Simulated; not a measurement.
# Ga2O3: levels of theory

Aim: for Ga2O3, compare levels of theory; the runs are relaxing cell and atoms, dielectric response, single point and GW levels.

Method: DFT PBEsol, scalar-relativistic, plane waves, PAW, and further levels as typed in the inputs.

## (1) Starting point

It takes space group C2/m (No. 12, monoclinic). Conventional cell: a = 12.214 Å, b = 3.037 Å, c = 5.798 Å, α = 90.00°, β = 103.83°, γ = 90.00°. Ga (site symmetry m) has 4 O at 1.83 to 1.86 Å as nearest neighbours. Ga (site symmetry m) is surrounded by 6 O at 1.94 to 2.07 Å. Around O (site symmetry m) lie 3 Ga at 1.83 to 1.94 Å. O (site symmetry m) is surrounded by 4 Ga at 1.86 to 2.07 Å.

Coordinates:

```cif
data_structure
_symmetry_space_group_name_H-M 'C2/m'
_symmetry_Int_Tables_number 12
_cell_length_a 12.2140
_cell_length_b 3.0371
_cell_length_c 5.7981
_cell_angle_alpha 90.000
_cell_angle_beta 103.830
_cell_angle_gamma 90.000
_cell_volume 208.85
loop_
_atom_site_label
_atom_site_type_symbol
_atom_site_symmetry_multiplicity
_atom_site_Wyckoff_symbol
_atom_site_fract_x
_atom_site_fract_y
_atom_site_fract_z
_atom_site_occupancy
Ga1 Ga 4 i 0.09050 0.00000 0.79460 1
Ga2 Ga 4 i 0.15866 0.50000 0.31402 1
O1 O 4 i 0.16450 0.00000 0.10980 1
O2 O 4 i 0.17330 0.00000 0.56320 1
O3 O 4 i 0.49590 0.00000 0.25660 1
```

The structure rests on an entry of the Crystallography Open Database; cell or positions may have been set otherwise for this series.

## (2) Relaxing cell and atoms: Ga2O3, no spin

input.yaml reads:

```yaml
crystal:
  lattice:
    - [6.107, -1.51855, 0.0]
    - [6.107, 1.51855, 0.0]
    - [-1.3859888959, 0.0, 5.630008738]
  atoms:
    - { symbol: Ga, position: [0.0905, 0.0905, 0.7946] }
    - { symbol: Ga, position: [0.9095, 0.9095, 0.2054] }
    - { symbol: Ga, position: [0.65866, 0.65866, 0.31402] }
    - { symbol: Ga, position: [0.34134, 0.34134, 0.68598] }
    - { symbol: O, position: [0.1645, 0.1645, 0.1098] }
    - { symbol: O, position: [0.8355, 0.8355, 0.8902] }
    - { symbol: O, position: [0.1733, 0.1733, 0.5632] }
    - { symbol: O, position: [0.8267, 0.8267, 0.4368] }
    - { symbol: O, position: [0.4959, 0.4959, 0.2566] }
    - { symbol: O, position: [0.5041, 0.5041, 0.7434] }
scf:
  occupations: { method: fixed }
output:
  forces: true
  stress: true
  eigenvalues: true
  write_density: true
  write_potential: true
  elf: true
  volumetric_format: npy
kpoints:
  mp_grid: { grid: [6, 6, 4] }
hamiltonian:
  xc: pbesol
relax:
  f_tol: 0.005
  max_steps: 50
  cell: { stress_tol: 0.05 }
```

On the command line:

```console
> dft run input.yaml --threads 4 --pin off --max-ram 12288MiB --backend cpu --events-out ev --progress --plain --runs-dir out
```

Output:

```text
Warning: RAYON_NUM_THREADS=4 ignored (pool sized by the plan → 4); use --threads N
basis.fft_grid_basis auto: the FFT boxes are laid along the combinations [[1, -1, 0], [0, 1, 0], [0, 0, 1]] of the cell's own vectors, 3.037, 6.293 and 5.798 Å long. The dense box has 24×45×40 points. Along the cell's own vectors, as sized, it would have 45×45×40, 1.88 times as many. Of the 4 symmetry operations that the crystal satisfies within crystal.symmetry.tolerance (time reversal apart; of a slab, those that keep its plane) the dense box along the cell's own vectors carries 4, and the one as laid loses 2 of those. basis.fft_grid_basis: typed keeps the cell's own vectors: state it where this run's energies or levels are differenced outside the engine with another run's, or held beside a run that keeps those vectors. Those combinations have planes normal to reciprocal vector 3, as the cell's own vectors have. Each planar average written beside output.write_density, output.write_potential has a row for each plane of the box: 40. The volumetric files lie along those combinations, not along the cell's own vectors: a cube or XSF file states them, and fields.json those of NumPy files.
Engine: dft, x86_64-unknown-linux-gnu
Pseudopotentials: kind: paw
Pseudopotential: Ga, paw, valence charge 13, recommended cutoff 420 eV (normal), Ga.paw
Pseudopotential: O, paw, valence charge 6, recommended cutoff 420 eV (normal), O.paw
Functional definition: PBEsol
  exchange = pbesol_x
  correlation = pbesol_c
Crystal: 10 atoms, lattice volume = 104.423 Å³
Basis set: ecut = 420 eV, 2037 PW (Γ), FFT grids on a1−a2, a2, a3, exchange–correlation on 48×90×80 points (8 copies of the dense FFT grid, shifted against one another)
Bands: 54, of which v1, the nominal top of the filled ones, is band 44 counted from 1 (43 counted from 0)
Symmetry: 4 space group operations
Space group: C2/m (ITA 12), of the structure as read, at distance tolerance 4.7e-5 Å
k-points: 47 of 144
Non-local potential: Ga, projectors of the file, l = 0: 2, l = 1: 2, l = 2: 3, l = 3: 1
Non-local potential: O, projectors of the file, l = 0: 2, l = 1: 2, l = 2: 1
PAW form: soft (Blöchl's): semilocal exchange-correlation on the pseudo side does not see the compensation charge
PAW frozen core: Ga, regenerated for the run's functional, and the local potential with it (the file was generated under x = pbe(κ = 0.804, μ = 0.2195149727645171), c = pbe(β = 0.06672455060314922))
PAW frozen core: O, regenerated for the run's functional, and the local potential with it (the file was generated under x = pbe(κ = 0.804, μ = 0.2195149727645171), c = pbe(β = 0.06672455060314922))
PAW one-centre angular grid: Ga, 590 points (default); XC on 64 Gauss nodes
PAW one-centre angular grid: O, 110 points (default); XC on 64 Gauss nodes
Initial density: superposition of atomic densities (neutral atoms: chi_scale 0, normalization atom), corrected by the library's trained network
Initial wavefunctions: pseudopotential atomic-orbital guess
Functional: x = pbesol(κ = 0.804, μ = 0.12345679012345678), c = pbesol(β = 0.046)
SCF iter   1: F=—  HF=-18341.877948 eV  |F-HF|=—  |Δ(HF+E_count)|=         —  Δρ=1.64e-2  dr2=2.15e-1  ethr=1.77e-3  ⟨swp⟩=4.9  Hψ=8066  notcnv=0  defer=373
preconditioner: auto → Resta (q_TF=auto, 2.652 Å⁻¹)  ε∞=4.7  [insulator: Δε(μ)=2.208 eV  Ē_g=17.673 eV  n_scr=34 (ndim 8)  ℏωp=34.1 eV  f_vac=0.014  ε∞_Penn≈4.7]
SCF iter   2: F=—  HF=-18341.815210 eV  |F-HF|=—  |Δ(HF+E_count)|=   6.27e-2  Δρ=2.14e-3  dr2=2.74e-3  ethr=2.44e-4  ⟨swp⟩=2.0  Hψ=3694  notcnv=0  defer=376
SCF iter   3: F=—  HF=-18341.815267 eV  |F-HF|=—  |Δ(HF+E_count)|=   5.70e-5  Δρ=1.12e-3  dr2=8.65e-4  ethr=3.11e-6  ⟨swp⟩=2.0  Hψ=3978  notcnv=0  defer=376
SCF iter   4: F=—  HF=-18341.815453 eV  |F-HF|=—  |Δ(HF+E_count)|=   1.86e-4  Δρ=4.45e-4  dr2=1.60e-4  ethr=9.83e-7  ⟨swp⟩=2.2  Hψ=4277  notcnv=0  defer=370
SCF iter   5: F=—  HF=-18341.815394 eV  |F-HF|=—  |Δ(HF+E_count)|=   5.87e-5  Δρ=1.12e-4  dr2=1.17e-5  ethr=1.82e-7  ⟨swp⟩=2.0  Hψ=4138  notcnv=0  defer=193
SCF iter   6: F=—  HF=-18341.815454 eV  |F-HF|=—  |Δ(HF+E_count)|=   6.01e-5  Δρ=1.71e-5  dr2=2.28e-7  ethr=1.33e-8  ⟨swp⟩=2.0  Hψ=4422  notcnv=0  defer=187
SCF iter   7: F=-18341.815454 eV  HF=-18341.815454 eV  |F-HF|=3.73e-8  |Δ(HF+E_count)|=   6.52e-8  Δρ=6.11e-6  dr2=2.88e-8  ethr=1.14e-10  ⟨swp⟩=14.8  Hψ=19688  notcnv=0
SCF 1 converged in 7 iterations: F = -18341.815454 eV  dr2 = 2.88e-8
relax step   1: F+E_penalty+E_count = -18341.81545404 eV  Δ(F+E_penalty+E_count) = +0.000e0 eV  max|allowed force component| = 1.173e-1 eV/Å  Δτ_max = 0.0000 Å  P = +2.491 GPa  Ω = 104.423 Å³  (7 SCF iters, dr2 threshold 1.00e-7 eV, accepted)
[... from here on, the SCF cycles and remarks between the steps are left out ...]
relax step   2: F+E_penalty+E_count = -18341.82042524 eV  Δ(F+E_penalty+E_count) = -4.971e-3 eV  max|allowed force component| = 5.934e-2 eV/Å  Δτ_max = 0.0047 Å  P = +1.041 GPa  Ω = 105.098 Å³  energy of the carried Pulay correction = -3.433e-3 eV  (6 SCF iters, dr2 threshold 1.00e-6 eV, accepted)
relax step   3: F+E_penalty+E_count = -18341.82022230 eV  Δ(F+E_penalty+E_count) = +2.029e-4 eV  max|allowed force component| = 2.034e-2 eV/Å  Δτ_max = 0.0051 Å  P = -0.007 GPa  Ω = 105.565 Å³  energy of the carried Pulay correction = -5.798e-3 eV  (5 SCF iters, dr2 threshold 1.00e-6 eV, accepted)
relax step   4: F+E_penalty+E_count = -18341.82031179 eV  Δ(F+E_penalty+E_count) = -8.949e-5 eV  max|allowed force component| = 4.549e-2 eV/Å  Δτ_max = 0.0088 Å  P = +0.015 GPa  Ω = 105.530 Å³  energy of the carried Pulay correction = -5.621e-3 eV  (6 SCF iters, dr2 threshold 2.58e-8 eV, rejected (line search))
relax step   5: F+E_penalty+E_count = -18341.82048779 eV  Δ(F+E_penalty+E_count) = -2.655e-4 eV  max|allowed force component| = 3.311e-3 eV/Å  Δτ_max = 0.0035 Å  P = -0.008 GPa  Ω = 105.538 Å³  energy of the carried Pulay correction = -5.662e-3 eV  (9 SCF iters, accepted)
relax step   6: F+E_penalty+E_count = -18341.82648363 eV  Δ(F+E_penalty+E_count) = -5.996e-3 eV  max|allowed force component| = 3.357e-3 eV/Å  Δτ_max = 0.0000 Å  P = +0.084 GPa  Ω = 105.538 Å³  stress off target by 1.08e-1 GPa  SCF on the basis re-selected at this cell (its energy is not comparable with the rows above)  (6 SCF iters)
relax step   7: F+E_penalty+E_count = -18341.82622555 eV  Δ(F+E_penalty+E_count) = +2.581e-4 eV  max|allowed force component| = 1.906e-3 eV/Å  Δτ_max = 0.0013 Å  P = +0.001 GPa  Ω = 105.593 Å³  energy of the carried Pulay correction = -2.785e-4 eV  (5 SCF iters, dr2 threshold 2.93e-8 eV, accepted)
relax step   8: F+E_penalty+E_count = -18341.82652446 eV  Δ(F+E_penalty+E_count) = -2.989e-4 eV  max|allowed force component| = 1.893e-3 eV/Å  Δτ_max = 0.0000 Å  P = +0.003 GPa  Ω = 105.593 Å³  stress off target by 6.40e-3 GPa  SCF on the basis re-selected at this cell (its energy is not comparable with the rows above)  (5 SCF iters)
basis re-selected at this cell: Δ(F+E_penalty+E_count) = -2.989e-4 eV, ΔP = +0.002 GPa vs the last step (what re-selecting the basis moved, of the pressure what is left beyond the Pulay correction that the steps carried, after the strain that the cell walked since its last selection, with what the two solves' SCF thresholds leave and, on support functions, any second-order correction that the steps lacked; it is no measure of the basis error at this ecutwfc). This SCF's stress stands 6.40e-3 GPa from its target on what of the cell is left free (relax.cell.stress_tol is 5.00e-2 GPa) and its largest allowed force component is 1.89e-3 eV/Å (relax.f_tol is 5.00e-3 eV/Å): within both
SCF converged after 5 iterations
Free energy (F): -18341.826524 eV
Harris-Foulkes:  -18341.826524 eV  (|F-HF|=2.95e-10)
Internal energy: -18341.826524 eV  (E = F + TS)
E sigma→0 (E₀):  -18341.826524 eV
Fermi energy:    7.925783 eV
--- Per-component energies (eV) ---
  E_band       = -114.560228
  E_kinetic    = 1515.427834
  E_local      = -9119.200535  (includes V_loc(G=0)·N_el)
  E_nonlocal   = 2026.556613
  E_hartree    = 4085.008435
  E_xc         = -704.531982
  E_vxc        = -786.368023  (∫ρ·V_xc dr)
  E_paw        = -8749.012302  (= ΣΔE_a)
  E_vpaw       = -1921.007432  (= ΣTr[D̂ρ^β])
  E_aug_tail   = 0.014235  (compensation charges beyond the density's cutoff)
  E_ewald      = -7399.752460
  E_core_change = 3.663639  (= ΣΔE_core)
  E_smearing   = -0.000000  (= −TS)
  E_closure    = 0.000000  (closes the sum)
  Σ components = -18341.826524   (vs F -18341.826524, Δ=0.00e0)
--- Forces (eV/Å), atoms counted from 1 ---
  atom   1  Ga    -0.00189304     0.00000000    -0.00123522
  atom   2  Ga     0.00189304    -0.00000000     0.00123522
  atom   3  Ga    -0.00040390     0.00000000     0.00057264
  atom   4  Ga     0.00040390    -0.00000000    -0.00057264
  atom   5  O      0.00121046    -0.00000000    -0.00083700
  atom   6  O     -0.00121046     0.00000000     0.00083700
  atom   7  O      0.00009155     0.00000000     0.00103157
  atom   8  O     -0.00009155    -0.00000000    -0.00103157
  atom   9  O     -0.00144480     0.00000000    -0.00037463
  atom  10  O      0.00144480    -0.00000000     0.00037463
  max |Σ_I F_I| component: 2.17e-19 eV/Å
--- Stress (GPa, compression-positive) ---
        0.004127       0.000000      -0.000872
        0.000000      -0.000697      -0.000000
       -0.000872      -0.000000       0.006064
  P = ⅓ Tr σ = 0.0032 GPa (0.032 kbar)
--- Band table (eV; the first three rows and the last of 47) ---
  k-point 0: bands = ["-10.8958", "-9.7165", "-9.6997", "-9.5934", "-9.1113", "-9.1049", "-5.0089", "-4.9764", "-4.9709", "-4.9211", "-4.7956", "-4.7865", "-4.7817", "-4.7709", "-4.7174", "-4.5907", "-4.5875", "-4.5826", "-4.5443", "-4.5319", "-4.5115", "-4.5113", "-4.4546", "-4.3655", "-4.2122", "-4.1691", "0.8982", "1.9646", "3.1364", "3.7377", "4.3814", "5.2687", "5.3453", "5.7135", "5.9448", "6.0418", "6.2707", "6.3501", "6.9637", "7.2429", "7.2582", "7.4466", "7.6434", "7.9205", "10.1619", "13.4687", "14.4805", "14.5192", "15.5267", "16.4804", "17.1471", "17.2234", "18.9659", "20.0937"]
[... 3 lines left out ...]
--- Relaxed structure (6 steps of the walk, 5 accepted, 2 SCFs on fresh bases) ---
  F+E_penalty+E_count = -18341.82652446 eV   max|allowed force component| = 1.893e-3 eV/Å   (the final SCF, on the basis selected at the relaxed cell)
  cell:  # Å, volume = 105.5929 Å³
    - [6.1382649360594606, -1.5237530465746303, 0.007917545586068397]
    - [6.1382649360594606, 1.5237530465746303, 0.007917545586068393]
    - [-1.3857853595280263, -4.314099446507891e-18, 5.642961389106488]
  atoms:
    - { symbol: Ga, position: [0.09049060824584093, 0.09049060824584093, 0.7952865044589271] }
    - { symbol: Ga, position: [0.909509391754159, 0.909509391754159, 0.20471349554107282] }
    - { symbol: Ga, position: [0.658762950865455, 0.658762950865455, 0.31445638029726447] }
    - { symbol: Ga, position: [0.3412370491345451, 0.3412370491345451, 0.6855436197027355] }
    - { symbol: O, position: [0.16524583962770936, 0.16524583962770936, 0.10954731155951442] }
    - { symbol: O, position: [0.8347541603722909, 0.8347541603722909, 0.8904526884404854] }
    - { symbol: O, position: [0.17323069265805352, 0.17323069265805352, 0.5627646999637443] }
    - { symbol: O, position: [0.8267693073419466, 0.8267693073419466, 0.4372353000362559] }
    - { symbol: O, position: [0.49626294400193904, 0.49626294400193904, 0.25595918143779317] }
    - { symbol: O, position: [0.503737055998061, 0.503737055998061, 0.7440408185622067] }
```

It took 29 s on 4 threads of Intel Xeon Platinum 8488C (Sapphire Rapids), shared host; peak memory 0.65 GiB.

Relaxation path:

| step | E - E(step 1) (eV/cell) | largest force component (eV/Å) | pressure (GPa) | volume (Å³) |
| --- | --- | --- | --- | --- |
| 1 | 0.0000 | 0.1173 | 2.49 | 104.42 |
| 2 | -0.0050 | 0.0593 | 1.04 | 105.10 |
| 3 | -0.0048 | 0.0203 | -0.01 | 105.57 |
| 4 | -0.0049 | 0.0455 | 0.01 | 105.53 |
| 5 | -0.0050 | 0.0033 | -0.01 | 105.54 |
| 6 | -0.0110 | 0.0034 | 0.08 | 105.54 |
| 7 | -0.0108 | 0.0019 | 0.00 | 105.59 |
| 8 | -0.0111 | 0.0019 | 0.00 | 105.59 |

Step 1 is the start. Steps 6, 8 each repeat the geometry before them on a plane-wave basis chosen anew, so the energy can jump there without any move. Step 4 was tried and not accepted.

Lengths and angles in the start's conventional setting:

|  | before | after | change |
| --- | --- | --- | --- |
| a (Å) | 12.214 | 12.277 | +0.5 % |
| b (Å) | 3.037 | 3.048 | +0.3 % |
| c (Å) | 5.798 | 5.811 | +0.2 % |
| β (°) | 103.83 | 103.72 | -0.1 % |
| volume (Å³/atom) | 10.44 | 10.56 | +1.1 % |
| shortest distance (Å) | 1.832 | 1.839 | +0.4 % |
| space group (0.01 Å) | C2/m | C2/m | same |

The run keeps the 4 symmetry operations of the start, so it could not have lowered the symmetry.

Axes a, b and c in the maps are those of this run's conventional cell (a, b, c = 12.277, 3.048, 5.811 Å).

Density in a lattice plane of the grid's cell (edges 12.28 and 5.81 Å, at 0.000 of the third edge), which holds Ga and O.

Ten even steps from '0' (0.04 e/Å³) to '9' (41.89 e/Å³):
```
000000000000000000001000
009100000000100000000000
000000009200100000000000
000010001000000000000000
000010000000000000001000
000000000000000010001000
000000000000100290000000
000000000000100000000190
000010000000000000000000
000000000000000000000000
```
Columns run along the first of these edges and rows up along the second, over one cell in 24 and 10 even steps from the bottom left corner. Atoms in the plane (fractional): Ga at (0.09, 0.80), Ga at (0.91, 0.20), Ga at (0.66, 0.31), Ga at (0.34, 0.69), O at (0.17, 0.11), O at (0.83, 0.89), O at (0.17, 0.56), O at (0.83, 0.44), O at (0.50, 0.26), O at (0.50, 0.74).

ELF in the same plane.

Ten even steps from ' ' (0.02) to '@' (0.85):
```
  ......::..          --%%##--      ##@@--@@**  
......  ....  ......::@@%%%%**..    **@@@@%%::  
....  ::##%%--..    --@@**@@==        ::..      
  ..::@@++%%++..  ..::%%@@++          ..++++..  
    ==@@%%@@--....              ....--@@%%@@==  
    ..++++..          ++@@%%::..  ..++%%++@@::..
..      ..::        ==@@**@@--    ..--%%##::  ..
..  ::%%@@@@**    ..**%%%%@@::......  ....  ....
    **@@--@@##      --##%%--          ..::......
  ..==@@@@%%..                      ..%%@@@@==..
```
Columns run along the first of these edges and rows up along the second, over one cell in 24 and 10 even steps from the bottom left corner. Atoms in the plane (fractional): Ga at (0.09, 0.80), Ga at (0.91, 0.20), Ga at (0.66, 0.31), Ga at (0.34, 0.69), O at (0.17, 0.11), O at (0.83, 0.89), O at (0.17, 0.56), O at (0.83, 0.44), O at (0.50, 0.26), O at (0.50, 0.74).

Both are smooth fields of the valence electrons: close to the nuclei they are not physical.

Outside the cores ELF peaks at 0.87 beside O, off the lines to its neighbours, 0.7 Å from O; 0.84 on the O–Ga line, 0.7 Å from O; 0.84 in the shell around O, 0.6 Å from O.

## (3) Dielectric response

It takes the final geometry of step 2.

input.yaml reads:

```yaml
crystal:
  lattice:
    - [6.1382649361, -1.5237530466, 0.0079175456]
    - [6.1382649361, 1.5237530466, 0.0079175456]
    - [-1.3857853595, 0.0, 5.6429613891]
  atoms:
    - { symbol: Ga, position: [0.0904906082, 0.0904906082, 0.7952865045] }
    - { symbol: Ga, position: [0.9095093918, 0.9095093918, 0.2047134955] }
    - { symbol: Ga, position: [0.6587629509, 0.6587629509, 0.3144563803] }
    - { symbol: Ga, position: [0.3412370491, 0.3412370491, 0.6855436197] }
    - { symbol: O, position: [0.1652458396, 0.1652458396, 0.1095473116] }
    - { symbol: O, position: [0.8347541604, 0.8347541604, 0.8904526884] }
    - { symbol: O, position: [0.1732306927, 0.1732306927, 0.5627647] }
    - { symbol: O, position: [0.8267693073, 0.8267693073, 0.4372353] }
    - { symbol: O, position: [0.496262944, 0.496262944, 0.2559591814] }
    - { symbol: O, position: [0.503737056, 0.503737056, 0.7440408186] }
scf:
  occupations: { method: fixed }
output:
  forces: false
  stress: false
  eigenvalues: true
kpoints:
  mp_grid: { grid: [6, 6, 4] }
hamiltonian:
  xc: pbesol
dielectric: {}
```

On the command line:

```console
> dft run input.yaml --threads 4 --pin off --max-ram 12288MiB --backend cpu --events-out ev --progress --plain --runs-dir out
```

Output (excerpt; [...] marks lines left out):

```text
Warning: RAYON_NUM_THREADS=4 ignored (pool sized by the plan → 4); use --threads N
[...]
[... 4 set-up lines as earlier in the session ...]
[...]
Crystal: 10 atoms, lattice volume = 105.593 Å³
[...]
         0.24273   -0.00000   -2.30654
    site 8:
        -2.29627   -0.00000   -0.21684
        -0.00000   -2.26982   -0.00000
        -0.23619   -0.00000   -1.37939
    site 9:
        -2.29627   -0.00000   -0.21684
        -0.00000   -2.26982   -0.00000
        -0.23619   -0.00000   -1.37939
  Z* charge neutrality: 2.129e-2 e pre-enforcement
  solved inside a basis spanned on kpoints, on 10×10×6 k-points, its susceptibility summed on 14×14×8: ε∞ is read to err by 2.0e-2, Z* by 2.1e-2 e (field_mesh: kpoints solves on kpoints); Z* is corrected for what the basis lacks
```

Run time: 2.5 min. Hardware: 4 threads of Intel Xeon Platinum 8488C (Sapphire Rapids), shared host; peak memory 2.6 GiB.

(Continued in part 2 of 4.)
